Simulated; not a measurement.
# ScCu: how the settings move a single-point run

Question: which choices in the input matter for ScCu?

Computed with an electronic-structure code (reference: DFT, r2SCAN, all-electron LAPW, scalar-relativistic; levels and slopes on a fine mesh, independent-particle optical spectra, unless a step's input says otherwise).

## (1) The starting structure

Symmetry: Pm-3m, No. 221, cubic system. The conventional cell has a = 3.237 Å, b = 3.237 Å, c = 3.237 Å, α = 90.00°, β = 90.00°, γ = 90.00°. Sc (site symmetry m-3m) is surrounded by 8 Cu at 2.80 Å. Cu (site symmetry m-3m) has 8 Sc at 2.80 Å as nearest neighbours.

As a file:

```cif
data_structure
_symmetry_space_group_name_H-M 'Pm-3m'
_symmetry_Int_Tables_number 221
_cell_length_a 3.2369
_cell_length_b 3.2369
_cell_length_c 3.2369
_cell_angle_alpha 90.000
_cell_angle_beta 90.000
_cell_angle_gamma 90.000
_cell_volume 33.92
loop_
_atom_site_label
_atom_site_type_symbol
_atom_site_symmetry_multiplicity
_atom_site_Wyckoff_symbol
_atom_site_fract_x
_atom_site_fract_y
_atom_site_fract_z
_atom_site_occupancy
Sc1 Sc 1 b 0.50000 0.50000 0.50000 1
Cu1 Cu 1 a 0.00000 0.00000 0.00000 1
```

## (2) Baseline

File input.yaml:

```yaml
crystal:
  lattice:
    - [3.23691343956, 0.0, 0.0]
    - [0.0, 3.23691343956, 0.0]
    - [0.0, 0.0, 3.23691343956]
  atoms:
    - { symbol: Sc, position: [0.5, 0.5, 0.5] }
    - { symbol: Cu, position: [0.0, 0.0, 0.0] }
kpoints:
  mp_grid: { grid: [12, 12, 12] }
scf:
  occupations: { method: fermi_dirac, width: 0.08 }
hamiltonian:
  xc: r2scan
  pseudopotentials: { kind: all_electron, lapw: { basis_error: 0.001 } }
output:
  forces: true
  stress: true
  eigenvalues: true
  eigenstates:
    nscf_kmesh: { grid: [16, 16, 16] }
    de_dk: true
    e_range: [-14, 14]
  optics:
    e_range: [0, 30]
    de: 0.2
    sigma: 0.2
    bands: { spectra_wanted_up_to: 30 }
    nscf_kmesh: { grid: [16, 16, 16] }
    drude_damping: 0.2
checkpoint:
  write: ck
  write_wavefunctions: false
```

On the command line:

```sh
$ dft run input.yaml --threads 1 --pin off --max-ram 3072MiB --backend cpu --events-out ev --progress --plain --runs-dir out
```

Excerpt of the output:

```text
[...]
Basis set: ecut = 232.56776326291566 eV, 257 PW (Γ), exchange–correlation at level 3
[...]
k-points: 84 of 1728
[...]
SCF iter   1: F=—  HF=-65844.580335 eV  |F-HF|=—  |Δ(HF+E_count)|=         —  Δρ=4.42e-2  dr2=7.83e-1  dr2_τ=8.04e0  ethr=2.61e-3  ⟨swp⟩=2.0  Hψ=11098  notcnv=0
preconditioner: auto → none  [metal: Δε(μ)=0.009 eV  Ē_g=4.305 eV  σ=0.080 eV  W_gap=0.03  n_scr=6 (ndim 8)  ℏωp=23.9 eV  f_vac=0.000  D(μ)=1.75/eV (n_scr^D=18)  sad-step TF]
SCF iter   2: F=—  HF=-65851.431573 eV  |F-HF|=—  |Δ(HF+E_count)|=    6.85e0  Δρ=5.62e-2  dr2=2.05e0  dr2_τ=4.22e1  ethr=2.61e-3  ⟨swp⟩=3.0  Hψ=5861  notcnv=0  recentre
[...]
SCF iter  12: F=—  HF=-65843.194988 eV  |F-HF|=—  |Δ(HF+E_count)|=  5.82e-10  Δρ=1.04e-7  dr2=6.23e-12  dr2_τ=3.23e-11  ethr=1.31e-12 (applied; sched 1.00e-12)  ⟨swp⟩=2.0  Hψ=4778  notcnv=0
SCF iter  13: F=-65843.194988 eV  HF=-65843.194988 eV  |F-HF|=4.37e-11  |Δ(HF+E_count)|=  5.82e-11  Δρ=3.03e-8  dr2=4.52e-13  dr2_τ=1.54e-12  ethr=1.31e-12 (applied; sched 1.00e-12)  ⟨swp⟩=2.0  Hψ=4778  notcnv=0
[...]
SCF converged after 13 iterations
Free energy (F): -65843.194988 eV
[...]
E sigma→0 (E₀):  -65843.183134 eV
[...]
Fermi energy:    13.012657 eV
[...]
  P = ⅓ Tr σ = -0.0181 GPa (-0.181 kbar)
[...]
```

Run time: 59 s. Hardware: 1 thread of Intel Xeon 6975P-C (Granite Rapids), shared host; peak memory 0.48 GiB.

## (3) Variant: mp_grid.grid [6, 6, 6], n_extra_bands 32

input.yaml, as its differences from that of step 2:

```diff
@@ -9,5 +9,6 @@
 kpoints:
-  mp_grid: { grid: [12, 12, 12] }
+  mp_grid: { grid: [6, 6, 6] }
 scf:
   occupations: { method: fermi_dirac, width: 0.08 }
+  n_extra_bands: 32
 hamiltonian:
```

On the command line:

```sh
$ dft run input.yaml --threads 1 --pin off --max-ram 3072MiB --backend cpu --events-out ev --progress --plain --runs-dir out
```

Standard output, cut to the lines that bear on the results:

```text
LAPW: plane waves up to 7.813 Å⁻¹, error target 1.0e-3 eV per atom; small_component_spin mean_spin; Sc in spheres of 1.391 Å, 11 of its electrons in bands, Dirac shells []; Cu in spheres of 1.412 Å, 19 of its electrons in bands, Dirac shells [] (how accurate: [...]
scf.n_extra_bands = 32 over 15 filled bands (N_el = 30.0): the run solves 47 bands
[...]
Pseudopotentials: kind: all_electron
Pseudopotential: Sc, LAPW, valence charge 11, lapw/all_electron/scalar/gaussian/Sc, Koelling and Harmon's equation, gaussian nucleus
Pseudopotential: Cu, LAPW, valence charge 19, lapw/all_electron/scalar/gaussian/Cu, Koelling and Harmon's equation, gaussian nucleus
Functional definition: r2SCAN
[...]
Crystal: 2 atoms, lattice volume = 33.915 Å³
Basis set: ecut = 232.56776326291566 eV, 257 PW (Γ), exchange–correlation at level 3
Bands: 47, of which v1, the nominal top of the filled ones, is band 15 counted from 1 (14 counted from 0)
Symmetry: 48 space group operations
Space group: Pm-3m (ITA 221), of the structure as read, at distance tolerance 3.2e-5 Å
k-points: 20 of 216
[...]
SCF iter   1: F=—  HF=-65844.538315 eV  |F-HF|=—  |Δ(HF+E_count)|=         —  Δρ=4.47e-2  dr2=8.22e-1  dr2_τ=8.11e0  ethr=2.74e-3  ⟨swp⟩=2.1  Hψ=6348  notcnv=0
[...]
the basis was enlarged: its passes take 5.5 MiB over the memory plan, 1 of 1 planned eigensolver slots
[...]
SCF iter  13: F=-65843.165285 eV  HF=-65843.165285 eV  |F-HF|=7.28e-11  |Δ(HF+E_count)|=  1.31e-10  Δρ=1.15e-8  dr2=4.19e-14  dr2_τ=3.14e-13  ethr=2.40e-12 (applied; sched 1.00e-12)  ⟨swp⟩=2.0  Hψ=2055  notcnv=0
[...]
NSCF: frozen V_eff on 165 k-points
NSCF: frozen V_eff on 165 k-points
SCF converged after 13 iterations
Free energy (F): -65843.165285 eV
[...]
E sigma→0 (E₀):  -65843.148534 eV
Entropy (-TS):   -0.033501 eV (-16.750 meV/atom)
Fermi energy:    12.985602 eV
[...]
--- Forces (eV/Å), atoms counted from 1 ---
  atom   1  Sc    -0.00000000    -0.00000000     0.00000000
  atom   2  Cu    -0.00000000     0.00000000    -0.00000000
[...]
--- Stress (GPa, compression-positive) ---
        0.234253       0.000000       0.000000
        0.000000       0.234253       0.000000
        0.000000       0.000000       0.234253
  P = ⅓ Tr σ = 0.2343 GPa (2.343 kbar)
--- Band table (eV; the first three rows and the last of 20) ---
[...]
--- Fermi surface from the table of eigenstates, both spin states counted (twice the sheets' area in a run without spin) ---
  How far the three rows differ hints at the mesh's error and does not bound it.
  reading                E - E_F (eV)   area (Å⁻²)  resistivity times mean free path along x, y, z (Ω·m²), under one mean free path over the surface
  by tetrahedra                0.0419       32.156  9.5073e-16  9.5073e-16  9.5073e-16
  by the states' slopes        0.0564       32.119  9.5181e-16  9.5181e-16  9.5181e-16
  on every second point        0.0165       30.010  1.0187e-15  1.0187e-15  1.0187e-15
```

Run time: 65 s. Hardware: 1 thread of Intel Xeon 6975P-C (Granite Rapids), shared host; peak memory 0.48 GiB.

Changing the k-point mesh and band count moves the energy by +14.9 meV/atom. Sampling errors of the energy have no fixed sign. These settings are too coarse to quote as the system's properties.

## (4) Variant: mp_grid.shift [0.5, 0.5, 0.5], hubbard.sites [{species: Cu, l: d, u_eff: 8.0}], hubbard.double_counting fll, spin_polarized true

input.yaml, as its differences from that of step 2:

```diff
@@ -9,3 +9,3 @@
 kpoints:
-  mp_grid: { grid: [12, 12, 12] }
+  mp_grid: { grid: [12, 12, 12], shift: [0.5, 0.5, 0.5] }
 scf:
@@ -15,2 +15,3 @@
   pseudopotentials: { kind: all_electron, lapw: { basis_error: 0.001 } }
+  hubbard: { sites: [{ species: Cu, l: d, u_eff: 8.0 }], double_counting: fll }
 output:
@@ -33 +34,3 @@
   write_wavefunctions: false
+magnetization:
+  spin_polarized: true
```

On the command line:

```sh
$ dft run input.yaml --threads 1 --pin off --max-ram 3072MiB --backend cpu --events-out ev --progress --plain --runs-dir out
```

Standard output, cut to the lines that bear on the results:

```text
Sc: projections on atomic orbitals take those of the free atom 1s2 2s2 2p6 3s2 3p6 3d1 4s2, of charge +0.00 (hamiltonian.pseudopotentials.projection_atoms)
Cu: projections on atomic orbitals take those of the free atom 1s2 2s2 2p6 3s2 3p6 3d10 4s1, of charge +0.00 (hamiltonian.pseudopotentials.projection_atoms)
LAPW: plane waves up to 7.813 Å⁻¹, error target 1.0e-3 eV per atom; small_component_spin mean_spin; Sc in spheres of 1.391 Å, 11 of its electrons in bands, Dirac shells []; Cu in spheres of 1.412 Å, 19 of its electrons in bands, Dirac shells [] (how accurate: [...]
band count auto-derived: 20 (N_el = 30.0; filled up to band 15; 19 by the electrons, moments and atoms)
[...]
Pseudopotentials: kind: all_electron
Pseudopotential: Sc, LAPW, valence charge 11, lapw/all_electron/scalar/gaussian/Sc, Koelling and Harmon's equation, gaussian nucleus
[...]
        0.000000       0.000000       3.788670
  P = ⅓ Tr σ = 3.7887 GPa (37.887 kbar)
--- Band table (eV; the first three rows and the last of 112) ---
  k-point 0 ↑: bands = ["-102.5673", "-58.4036", "-58.4036", "-58.4036", "-39.0648", "-16.5844", "-16.5832", "-16.5832", "5.6457", "6.3411", "6.3411", "7.1947", "7.1947", "7.2023", "13.4048", "13.4048", "16.0697", "16.1717", "16.1717", "20.2888"]
[...]
Occupation matrices written to <dir>
--- Fermi surface from the table of eigenstates, both spin states counted (twice the sheets' area in a run without spin) ---
  How far the three rows differ hints at the mesh's error and does not bound it.
  reading                E - E_F (eV)   area (Å⁻²)  resistivity times mean free path along x, y, z (Ω·m²), under one mean free path over the surface
  by tetrahedra               -0.0152       30.521  1.0017e-15  1.0017e-15  1.0017e-15
  by the states' slopes        0.0079       31.450  9.7208e-16  9.7208e-16  9.7208e-16
  on every second point       -0.0487       28.433  1.0752e-15  1.0752e-15  1.0752e-15
```

It took 2.4 min on 1 thread of Intel Xeon 6975P-C (Granite Rapids), shared host; peak memory 0.7 GiB.

Changing the k-point mesh, Hubbard U and spin polarisation moves the energy by +449.1 meV/atom, and the pressure goes from 0.0 to 3.8 GPa. The U term adds an energy of its own, so the shift says nothing about which run is better.

## (5) Comparison

```
                                                                                                                                run     ending                                          energy change  pressure (GPa)  gap (eV)  force (eV/Å)  cycles     time
                                                                                                                          reference  converged                                                      0             0.0      0.00          0.00       -     59 s
                                                                                        1: mp_grid.grid [6, 6, 6], n_extra_bands 32  converged                                         +14.9 meV/atom             0.2      0.00          0.00      13     65 s
2: mp_grid.shift [0.5, 0.5, 0.5], hubbard.sites [{species: Cu, l: d, u_eff: 8.0}], hubbard.double_counting fll, spin_polarized true  converged  +449.1 meV/atom (U changed: no physical gain or loss)             3.8      0.00          0.00      14  2.4 min
```

Residual by cycle in the longest SCF loop of each run; runs are numbered as in the table. The quantity is the density residual dr2, in eV.

```
cycle  reference    run 1    run 2
    1      0.783    0.822   0.0503
    2       2.05     2.03    0.119
    3      0.389    0.395    0.226
    5      0.047   0.0262  0.00544
    6     0.0122  0.00655  0.00101
    7    0.00104   5.2e-4   3.3e-4
    8     6.1e-5   3.2e-5   1.3e-5
    9     2.1e-6   1.3e-6   1.2e-5
   10    3.7e-10  7.8e-10   3.6e-7
   12    6.2e-12  1.7e-11   3.8e-9
   13    4.5e-13  4.2e-14  5.9e-11
   14          -        -  7.9e-13
```

**Reading.** «mp_grid.grid [6, 6, 6], n_extra_bands 32» moves the energy by +14.9 meV/atom. A changed U is a change of model: its shifts are not errors of convergence. Of the variants the dearest is «mp_grid.shift [0.5, 0.5, 0.5], hubbard.sites [{species: Cu, l: d, u_eff: 8.0}], hubbard.double_counting fll, spin_polarized true» (2.4 min), the cheapest «mp_grid.grid [6, 6, 6], n_extra_bands 32» (65 s), on a shared host.
